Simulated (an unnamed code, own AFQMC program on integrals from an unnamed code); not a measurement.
# TiO (singlet): quantum Monte Carlo beside coupled cluster as a fragment species, def2-TZVP

How near does AFQMC come to the top of the ladder for TiO (singlet)?

Computed with the unnamed code, Gaussian basis, and an in-house AFQMC program on its integrals; all values are calculated. Level: def2-TZVP, frozen cores.

To be run: CCSD(T) on RHF; PBE (unrestricted); CCSDT(Q) on RHF; CCSD(T) on RHF; r2SCAN (unrestricted); CCSD(T) on RHF; PBE0 (unrestricted); B3LYP (unrestricted); wB97M-V (unrestricted); B2PLYP (unrestricted); Phaseless AFQMC, CISD trial on RHF; UHF; CCSD(T) on UHF; CCSDT(Q) on UHF; Phaseless AFQMC, CISD trial on UHF.

### 1 The geometry

The geometry is a PBE0/def2-SVP stationary point (not a proven minimum).

2 atoms, charge 0, spin multiplicity 1.

Atoms are counted from 1 here; the program's logs count them from 0.

Bond lengths: Ti1–O2 1.570 Å.

Coordinates:

```
Ti    0.1101   -0.4810    0.3043
O    -1.0443   -0.4507   -0.7596
```

### 2 CCSD(T) on RHF

File in.yaml:

```yaml
crystal:
  periodic: [false, false, false]
  atoms:
    - {symbol: Ti, position_ang: [0.110109, -0.481012, 0.304331]}
    - {symbol: O, position_ang: [-1.044279, -0.450658, -0.759631]}
basis:
  gaussian: {orbitals: def2-TZVP}
magnetization: {spin_polarized: false}
correlation: {method: ccsd_t, electrons: outside_noble_gas, hamiltonian_folder: ham}
```

Started as:

```
$ dft run in.yaml --threads 1 --pin off --events-out ev --progress --plain --max-ram 16896MiB --backend cuda --devices 0, --max-vram 18GiB
```

The program printed, shortened:

```text
Functional definition: HF
  name "HF"
  cite "Fock, Z. Phys. 61, 126 (1930) doi:10.1007/BF01340294"
  parent pbe
[...]
608 factors; integrals over basis functions are off by at most 1.4e-3 eV
[...]
mean field -25122.08028784 eV, -923.2194222206 hartree, gradient 2.7e-6 eV, S^2 0.000000; 7 other end points of the search recorded, 0 dependent functions left out; unrestricted orbitals would lower it
[...]
determinant -25122.08028784 eV, -923.2194222206 hartree, with singles and doubles -25132.22415375 eV, -923.5922024171 hartree
determinant -25121.40456453 eV, -923.1945898469 hartree, with singles and doubles -25130.71519677 eV, -923.5367492708 hartree
determinant -25119.12694610 eV, -923.1108889136 hartree, with singles and doubles -25128.79443114 eV, -923.4661624357 hartree
unrestricted determinant -25123.99145137 eV, -923.2896561849 hartree, S^2 1.0089
10 core orbitals not correlated: weight in the atoms' cores, before any rotation towards them, 0.976 or more for the frozen orbitals, at most 0.019 for the correlated occupied ones
reference -25122.08028784 eV, -923.2194222206 hartree; 5, 5 occupied and 61, 61 virtual orbitals, 608 factors
second order -10.79508581 eV of doubles, -0.00000000 eV of singles
cycle   1  -10.02753391 eV  change   -6.2e-1 eV  update   3.1e-2
[...]
cycle  18  -10.08488844 eV  change   -3.6e-6 eV  update   1.2e-5
perturbative correction -0.94412340 eV, -0.0346958952 hartree
Total energy: -25133.10929968 eV, -923.6247309300 hartree
```

Run time: 9 s. Hardware: 1 × NVIDIA H100 80GB HBM3 with 1 thread of AMD EPYC 7R13 (Zen 3), shared host; peak host memory 1.6 GiB.

From the report: correlation -11.0290 eV; T1 0.044; largest double amplitude 0.14.

This run also writes the integrals to the folder ham.

### 3 PBE (unrestricted)

File in.yaml:

```yaml
crystal:
  periodic: [false, false, false]
  atoms:
    - {symbol: Ti, position_ang: [0.110109, -0.481012, 0.304331]}
    - {symbol: O, position_ang: [-1.044279, -0.450658, -0.759631]}
basis:
  gaussian: {orbitals: def2-TZVP}
magnetization: {spin_polarized: true, initial_magnetization: 0}
hamiltonian: {xc: {name: PBE}}
output: {orbitals: {seedname: orbitals}}
```

Started as:

```
$ dft run in.yaml --threads 1 --pin off --events-out ev --progress --plain --max-ram 5632MiB --backend cpu
```

The program printed, shortened:

```text
Functional definition: PBE
  name "PBE"
  cite "Perdew, Burke & Ernzerhof, Phys. Rev. Lett. 77, 3865 (1996) doi:10.1103/PhysRevLett.77.3865"
  parent pbe
[...]
564 factors; their error is unknown
[...]
mean field -25154.23138967 eV, -924.4009534201 hartree, gradient 7.3e-6 eV, S^2 0.952337; 11 other end points of the search recorded, 0 dependent functions left out
reference -25154.23142547 eV, -924.4009547356 hartree; 15, 15 occupied and 61, 61 virtual orbitals, 564 factors
Total energy: -25154.23142547 eV, -924.4009547356 hartree
```

Run time: 14 s. Hardware: 1 thread of AMD EPYC 7R13 (Zen 3), shared host; peak memory 1.6 GiB.

From the report: ⟨S²⟩ of the determinant 0.952 (pure singlet: 0.00). The determinant is far from a pure spin state, so its energy mixes those of several spin states (harmless only where they are near-degenerate, as at dissociation).

### 4 CCSDT(Q) on RHF

File in.yaml:

```yaml
crystal:
  periodic: [false, false, false]
  atoms:
    - {symbol: Ti, position_ang: [0.110109, -0.481012, 0.304331]}
    - {symbol: O, position_ang: [-1.044279, -0.450658, -0.759631]}
basis:
  gaussian: {orbitals: def2-TZVP}
magnetization: {spin_polarized: false}
correlation: {method: ccsdt_q, electrons: outside_noble_gas}
```

Started as:

```
$ dft run in.yaml --threads 1 --pin off --events-out ev --progress --plain --max-ram 16896MiB --backend cuda --devices 0, --max-vram 18GiB
```

The program printed, shortened:

```text
Functional definition: HF
  name "HF"
  cite "Fock, Z. Phys. 61, 126 (1930) doi:10.1007/BF01340294"
  parent pbe
[...]
1057 factors; integrals over basis functions are off by at most 2.1e-7 eV
[...]
mean field -25122.08030590 eV, -923.2194228841 hartree, gradient 3.2e-6 eV, S^2 0.000000; 8 other end points of the search recorded, 0 dependent functions left out; unrestricted orbitals would lower it
[...]
determinant -25122.08030590 eV, -923.2194228841 hartree, with singles and doubles -25132.22418059 eV, -923.5922034033 hartree
determinant -25121.40459621 eV, -923.1945910111 hartree, with singles and doubles -25130.71524163 eV, -923.5367509192 hartree
determinant -25119.12696537 eV, -923.1108896215 hartree, with singles and doubles -25128.79446167 eV, -923.4661635577 hartree
unrestricted determinant -25123.99147244 eV, -923.2896569592 hartree, S^2 1.0089
10 core orbitals not correlated: weight in the atoms' cores, before any rotation towards them, 0.976 or more for the frozen orbitals, at most 0.019 for the correlated occupied ones
reference -25122.08030590 eV, -923.2194228841 hartree; 5, 5 occupied and 61, 61 virtual orbitals, 1057 factors
second order -10.79510055 eV of doubles, -0.00000000 eV of singles
cycle   1  -8.85100848 eV  change     1.9e0 eV  update   2.8e-1
[...]
cycle  25  -10.98957681 eV  change    2.8e-7 eV  update   7.0e-7
perturbative correction -0.07769861 eV, -0.0028553713 hartree
Total energy: -25133.14758132 eV, -923.6261377541 hartree
```

Run time: 11 s. Hardware: 1 × NVIDIA H100 80GB HBM3 with 1 thread of AMD EPYC 7R13 (Zen 3), shared host; peak host memory 1.6 GiB.

From the report: correlation -11.0673 eV; T1 0.047; largest double amplitude 0.15.

### 5 CCSD(T) on RHF

Edit in.yaml of step 4 so:

```diff
@@ -6,4 +6,4 @@
 basis:
-  gaussian: {orbitals: def2-TZVP}
+  gaussian: {orbitals: def2-TZVPP}
 magnetization: {spin_polarized: false}
-correlation: {method: ccsdt_q, electrons: outside_noble_gas}
+correlation: {method: ccsd_t, electrons: outside_noble_gas}
```

Launched as before.

The program printed, shortened:

```text
Functional definition: HF
  name "HF"
  cite "Fock, Z. Phys. 61, 126 (1930) doi:10.1007/BF01340294"
  parent pbe
[...]
647 factors; integrals over basis functions are off by at most 9.2e-4 eV
[...]
mean field -25122.17951326 eV, -923.2230686876 hartree, gradient 1.9e-6 eV, S^2 0.000000; 8 other end points of the search recorded, 0 dependent functions left out; unrestricted orbitals would lower it
[...]
determinant -25122.17951326 eV, -923.2230686876 hartree, with singles and doubles -25132.49612335 eV, -923.6021971155 hartree
determinant -25121.53062267 eV, -923.1992223981 hartree, with singles and doubles -25131.06283651 eV, -923.5495247955 hartree
determinant -25119.49634169 eV, -923.1244639510 hartree, with singles and doubles -25129.64216490 eV, -923.4973160769 hartree
unrestricted determinant -25124.16623844 eV, -923.2960794912 hartree, S^2 1.0095
10 core orbitals not correlated: weight in the atoms' cores, before any rotation towards them, 0.976 or more for the frozen orbitals, at most 0.019 for the correlated occupied ones
reference -25122.17951326 eV, -923.2230686876 hartree; 5, 5 occupied and 80, 80 virtual orbitals, 647 factors
second order -10.98010598 eV of doubles, -0.00000000 eV of singles
cycle   1  -10.15029865 eV  change   -7.4e-1 eV  update   3.7e-2
[...]
cycle  19  -10.22606939 eV  change    4.5e-6 eV  update   6.1e-6
perturbative correction -0.97066170 eV, -0.0356711596 hartree
Total energy: -25133.37624436 eV, -923.6345409658 hartree
```

Wall time 10 s (1 × NVIDIA H100 80GB HBM3 with 1 thread of AMD EPYC 7R13 (Zen 3), shared host); peak host memory 1.6 GiB.

From the report: correlation -11.1967 eV; T1 0.044; largest double amplitude 0.14.

### 6 r2SCAN (unrestricted)

File in.yaml:

```yaml
crystal:
  periodic: [false, false, false]
  atoms:
    - {symbol: Ti, position_ang: [0.110109, -0.481012, 0.304331]}
    - {symbol: O, position_ang: [-1.044279, -0.450658, -0.759631]}
basis:
  gaussian: {orbitals: def2-TZVP}
magnetization: {spin_polarized: true, initial_magnetization: 0}
hamiltonian: {xc: {name: r2SCAN}}
```

Started as:

```
$ dft run in.yaml --threads 1 --pin off --events-out ev --progress --plain --max-ram 5632MiB --backend cpu
```

The program printed, shortened:

```text
Functional definition: r2SCAN
  name "r2SCAN"
  cite "Furness, Kaplan, Ning, Perdew & Sun, J. Phys. Chem. Lett. 11, 8208 (2020) doi:10.1021/acs.jpclett.0c02405"
  cite "Furness, Kaplan, Ning, Perdew & Sun, J. Phys. Chem. Lett. 11, 9248 (2020) doi:10.1021/acs.jpclett.0c03077"
  parent r2scan
[...]
564 factors; their error is unknown
[...]
mean field -25160.23553863 eV, -924.6216018244 hartree, gradient 1.6e-6 eV, S^2 0.987882; 12 other end points of the search recorded, 0 dependent functions left out
reference -25160.23556509 eV, -924.6216027969 hartree; 15, 15 occupied and 61, 61 virtual orbitals, 564 factors
Total energy: -25160.23556509 eV, -924.6216027969 hartree
```

It took 26 s on 1 thread of AMD EPYC 7R13 (Zen 3), shared host; peak memory 1.6 GiB.

From the report: ⟨S²⟩ of the determinant 0.988 (pure singlet: 0.00). The determinant is far from a pure spin state, so its energy mixes those of several spin states (harmless only where they are near-degenerate, as at dissociation).

### 7 CCSD(T) on RHF

File in.yaml:

```yaml
crystal:
  periodic: [false, false, false]
  atoms:
    - {symbol: Ti, position_ang: [0.110109, -0.481012, 0.304331]}
    - {symbol: O, position_ang: [-1.044279, -0.450658, -0.759631]}
basis:
  gaussian: {orbitals: "def2-QZVPP.json"}
magnetization: {spin_polarized: false}
correlation: {method: ccsd_t, electrons: outside_noble_gas}
```

Started as:

```
$ dft run in.yaml --threads 1 --pin off --events-out ev --progress --plain --max-ram 16896MiB --backend cuda --devices 0, --max-vram 18GiB
```

The program printed, shortened:

```text
Functional definition: HF
  name "HF"
  cite "Fock, Z. Phys. 61, 126 (1930) doi:10.1007/BF01340294"
  parent pbe
[...]
996 factors; integrals over basis functions are off by at most 8.8e-4 eV
[...]
mean field -25122.67839942 eV, -923.2414024155 hartree, gradient 8.4e-6 eV, S^2 0.000000; 8 other end points of the search recorded, 0 dependent functions left out; unrestricted orbitals would lower it
[...]
determinant -25122.67839942 eV, -923.2414024155 hartree, with singles and doubles -25133.58830088 eV, -923.6423338992 hartree
determinant -25122.04959315 eV, -923.2182942113 hartree, with singles and doubles -25132.20045725 eV, -923.5913315867 hartree
determinant -25120.02466415 eV, -923.1438794431 hartree, with singles and doubles -25130.79091037 eV, -923.5395316942 hartree
unrestricted determinant -25124.68688618 eV, -923.3152129427 hartree, S^2 1.0097
10 core orbitals not correlated: weight in the atoms' cores, before any rotation towards them, 0.976 or more for the frozen orbitals, at most 0.019 for the correlated occupied ones
reference -25122.67839942 eV, -923.2414024155 hartree; 5, 5 occupied and 135, 135 virtual orbitals, 996 factors
second order -11.58671716 eV of doubles, -0.00000000 eV of singles
cycle   1  -10.63009605 eV  change   -6.3e-1 eV  update   3.9e-2
[...]
cycle  19  -10.71781982 eV  change    1.1e-6 eV  update   9.5e-6
perturbative correction -1.02146609 eV, -0.0375381865 hartree
Total energy: -25134.41768533 eV, -923.6728132157 hartree
```

Wall time 12 s (1 × NVIDIA H100 80GB HBM3 with 1 thread of AMD EPYC 7R13 (Zen 3), shared host); peak host memory 1.6 GiB.

From the report: correlation -11.7393 eV; T1 0.043; largest double amplitude 0.10.

### 8 PBE0 (unrestricted)

File in.yaml:

```yaml
crystal:
  periodic: [false, false, false]
  atoms:
    - {symbol: Ti, position_ang: [0.110109, -0.481012, 0.304331]}
    - {symbol: O, position_ang: [-1.044279, -0.450658, -0.759631]}
basis:
  gaussian: {orbitals: def2-TZVP}
magnetization: {spin_polarized: true, initial_magnetization: 0}
hamiltonian: {xc: {name: PBE0}}
output: {orbitals: {seedname: orbitals}}
```

Started as:

```
$ dft run in.yaml --threads 1 --pin off --events-out ev --progress --plain --max-ram 5632MiB --backend cpu
```

The program printed, shortened:

```text
Functional definition: PBE0
  name "PBE0"
  cite "Adamo & Barone, J. Chem. Phys. 110, 6158 (1999) doi:10.1063/1.478522"
  cite "Perdew, Burke & Ernzerhof, Phys. Rev. Lett. 77, 3865 (1996) doi:10.1103/PhysRevLett.77.3865"
  parent pbe
[...]
617 factors; their error is unknown
[...]
mean field -25154.32796159 eV, -924.4045023727 hartree, gradient 2.4e-5 eV, S^2 1.002220; 6 other end points of the search recorded, 0 dependent functions left out
reference -25154.32799277 eV, -924.4045035186 hartree; 15, 15 occupied and 61, 61 virtual orbitals, 617 factors
Total energy: -25154.32799277 eV, -924.4045035186 hartree
```

Run time: 8 s. Hardware: 1 thread of AMD EPYC 7R13 (Zen 3), shared host; peak memory 1.6 GiB.

From the report: ⟨S²⟩ of the determinant 1.002 (pure singlet: 0.00). The determinant is far from a pure spin state, so its energy mixes those of several spin states (harmless only where they are near-degenerate, as at dissociation).

### 9 B3LYP (unrestricted)

Edit in.yaml of step 8 so:

```diff
@@ -8,3 +8,2 @@
 magnetization: {spin_polarized: true, initial_magnetization: 0}
-hamiltonian: {xc: {name: PBE0}}
-output: {orbitals: {seedname: orbitals}}
+hamiltonian: {xc: {name: B3LYP}}
```

Launched as before.

The program printed, shortened:

```text
Functional definition: B3LYP
  name "B3LYP"
  cite "Stephens, Devlin, Chabalowski & Frisch, J. Phys. Chem. 98, 11623 (1994) doi:10.1021/j100096a001"
  cite "Becke, Phys. Rev. A 38, 3098 (1988) doi:10.1103/PhysRevA.38.3098"
  cite "Lee, Yang & Parr, Phys. Rev. B 37, 785 (1988) doi:10.1103/PhysRevB.37.785"
  cite "Vosko, Wilk & Nusair, Can. J. Phys. 58, 1200 (1980) doi:10.1139/p80-159"
[...]
614 factors; their error is unknown
[...]
mean field -25162.55302319 eV, -924.7067678111 hartree, gradient 1.0e-5 eV, S^2 1.002042; 7 other end points of the search recorded, 0 dependent functions left out
reference -25162.55320225 eV, -924.7067743914 hartree; 15, 15 occupied and 61, 61 virtual orbitals, 614 factors
Total energy: -25162.55320225 eV, -924.7067743914 hartree
```

Wall time 8.5 s (1 thread of AMD EPYC 7R13 (Zen 3), shared host); peak memory 1.6 GiB.

From the report: ⟨S²⟩ of the determinant 1.002 (pure singlet: 0.00). The determinant is far from a pure spin state, so its energy mixes those of several spin states (harmless only where they are near-degenerate, as at dissociation).

### 10 wB97M-V (unrestricted)

Edit in.yaml of step 9 so:

```diff
@@ -8,2 +8,3 @@
 magnetization: {spin_polarized: true, initial_magnetization: 0}
-hamiltonian: {xc: {name: B3LYP}}
+hamiltonian: {xc: {name: wB97M-V}}
+output: {orbitals: {seedname: orbitals}}
```

The command is unchanged.

The program printed, shortened:

```text
Functional definition: wB97M-V
  name "wB97M-V"
  cite "Mardirossian & Head-Gordon, J. Chem. Phys. 144, 214110 (2016) doi:10.1063/1.4952647"
  cite "Becke, J. Chem. Phys. 107, 8554 (1997) doi:10.1063/1.475007"
  cite "Vydrov & Van Voorhis, J. Chem. Phys. 133, 244103 (2010) doi:10.1063/1.3521275"
  # Of w^i u^j: cxij and so on, Table III.
[...]
  gx(w, u) = 1 - cx + cx01*u + cx10*w
  gss(w, u) = css00 + css04*u^4 + css10*w + css20*w^2 + css43*w^4*u^3
  gos(w, u) = cos00 + cos10*w + (cos20 + cos21*u)*w^2 + (cos60 + cos61*u)*w^6
[...]
      + integral(e_c_pw_mod_opposite_spin*gos(b97_w_opposite, b97_u_opposite)) + vv10(b, c)
602 factors; their error is unknown
118 factors; integrals over basis functions are off by at most 3.3e-4 eV
[...]
mean field -25159.84524272 eV, -924.6072587142 hartree, gradient 2.1e-5 eV, S^2 1.003736; 5 other end points of the search recorded, 0 dependent functions left out
reference -25159.84528030 eV, -924.6072600953 hartree; 15, 15 occupied and 61, 61 virtual orbitals, 602 factors
Total energy: -25159.84528030 eV, -924.6072600953 hartree
```

Run time: 44 s. Hardware: 1 thread of AMD EPYC 7R13 (Zen 3), shared host; peak memory 1.6 GiB.

From the report: ⟨S²⟩ of the determinant 1.004 (pure singlet: 0.00). The determinant is far from a pure spin state, so its energy mixes those of several spin states (harmless only where they are near-degenerate, as at dissociation).

### 11 B2PLYP (unrestricted)

Edit in.yaml of step 10 so:

```diff
@@ -8,3 +8,3 @@
 magnetization: {spin_polarized: true, initial_magnetization: 0}
-hamiltonian: {xc: {name: wB97M-V}}
-output: {orbitals: {seedname: orbitals}}
+hamiltonian: {xc: {name: B2PLYP}}
+correlation: {electrons: outside_noble_gas}
```

Launched as before.

The program printed, shortened:

```text
Functional definition: B2PLYP
  name "B2PLYP"
  cite "Grimme, J. Chem. Phys. 124, 034108 (2006) doi:10.1063/1.2148954"
  cite "Becke, Phys. Rev. A 38, 3098 (1988) doi:10.1103/PhysRevA.38.3098"
  cite "Lee, Yang & Parr, Phys. Rev. B 37, 785 (1988) doi:10.1103/PhysRevB.37.785"
[...]
608 factors; integrals over basis functions are off by at most 1.4e-3 eV
[...]
mean field -25150.73902406 eV, -924.2726113509 hartree, gradient 3.1e-6 eV, S^2 1.004073; 4 other end points of the search recorded, 0 dependent functions left out
10 core orbitals not correlated: weight in the atoms' cores, before any rotation towards them, 0.974 or more for the frozen orbitals, at most 0.022 for the correlated occupied ones
reference -25150.73913520 eV, -924.2726154355 hartree; 5, 5 occupied and 61, 61 virtual orbitals, 608 factors
second order -12.85989805 eV of doubles, -0.00000000 eV of singles
Total energy: -25154.21130768 eV, -924.4002154203 hartree
```

Wall time 6.5 s (1 thread of AMD EPYC 7R13 (Zen 3), shared host); peak memory 1.6 GiB.

From the report: ⟨S²⟩ of the determinant 1.004 (pure singlet: 0.00). The determinant is far from a pure spin state, so its energy mixes those of several spin states (harmless only where they are near-degenerate, as at dissociation).

### 12 Phaseless AFQMC, CISD trial on RHF

It reads the integrals that the CCSD(T) run on this determinant wrote.

Started as:

```
$ afqmc ham --method phaseless --trial cisd --walkers 4000 --populations 20 --least-time 60 --time-step 0.005 --steps-per-block 50 --equilibration-blocks 40 --max-blocks 4000 --target-error 0.00019 --factor-cut 1e-05 --seed 5364 --release-times 0.24,0.6,1.2,2,3,4.2 --release-step 0.04 --release-every 3 --taylor-order 6
```

The program printed:

```text
orbitals 66  electrons 5 5  factors 512 of 608
reference energy -923.21942222 Eh
CCSD correlation -0.37061258 Eh in 17 cycles, weight of the determinant in the CISD state 0.8110
energy of the start -923.590016 Eh
 block  time / (1/Eh)  mean weight  energy / Eh
     1     0.250  1.0001  -923.590711
     2     0.500  0.9996  -923.599072
     3     0.750  1.0002  -923.605566
     4     1.000  0.9998  -923.608568
     5     1.250  1.0003  -923.612095
     6     1.500  1.0002  -923.615341
     7     1.750  0.9999  -923.617986
     8     2.000  1.0000  -923.617037
     9     2.250  1.0002  -923.619055
    10     2.500  0.9999  -923.620343
    11     2.750  0.9999  -923.621835
    16     4.000  0.9999  -923.620637
    21     5.250  0.9995  -923.621294
    26     6.500  1.0000  -923.622315
    31     7.750  0.9997  -923.625167
    36     9.000  1.0001  -923.621740
    41    10.250  1.0000  -923.625543
    46    11.500  0.9996  -923.622223
    51    12.750  0.9997  -923.620734
    56    14.000  0.9998  -923.622984
    61    15.250  0.9992  -923.621247
    66    16.500  0.9997  -923.623159
    71    17.750  0.9999  -923.621296
    76    19.000  0.9994  -923.615822
    81    20.250  0.9996  -923.618914
    86    21.500  0.9999  -923.623207
    91    22.750  1.0002  -923.624861
    96    24.000  1.0000  -923.621696
   101    25.250  0.9999  -923.624081
   106    26.500  1.0000  -923.622968
   111    27.750  1.0002  -923.625476
   116    29.000  1.0000  -923.624364
   121    30.250  1.0001  -923.625157
   126    31.500  0.9999  -923.624387
   131    32.750  0.9995  -923.620551
   136    34.000  1.0003  -923.621642
   141    35.250  1.0001  -923.622509
   146    36.500  1.0004  -923.618935
   151    37.750  1.0001  -923.626972
   156    39.000  1.0003  -923.629718
   161    40.250  1.0001  -923.621018
   166    41.500  1.0004  -923.623534
   171    42.750  0.9997  -923.621661
   176    44.000  0.9994  -923.623950
   181    45.250  0.9999  -923.621017
   186    46.500  1.0000  -923.622935
   191    47.750  1.0007  -923.623425
   196    49.000  0.9998  -923.621167
   201    50.250  1.0005  -923.625314
   206    51.500  0.9999  -923.620985
   211    52.750  1.0007  -923.625265
   216    54.000  1.0001  -923.623763
   221    55.250  1.0003  -923.625808
error from the spread of 20 populations
released: time / (1/Eh)  energy / Eh  error  mean overlap
  0.24  -923.624129  0.000437  0.9945
  0.60  -923.624869  0.000354  0.9868
  1.20  -923.625922  0.000591  0.9811
  2.00  -923.627789  0.001149  0.9711
  3.00  -923.624668  0.002043  0.9645
  4.20  -923.628310  0.006270  0.9322
energy -923.622951 +/- 0.000460 Eh
```

Hardware: 1 × NVIDIA H100 80GB HBM3 with 2 threads of AMD EPYC 7R13 (Zen 3), shared host.

Energy -25133.0609 ± 0.0125 eV. Caveats: constraint bias not in the error; error above the target.

[end of part 1 of 2]
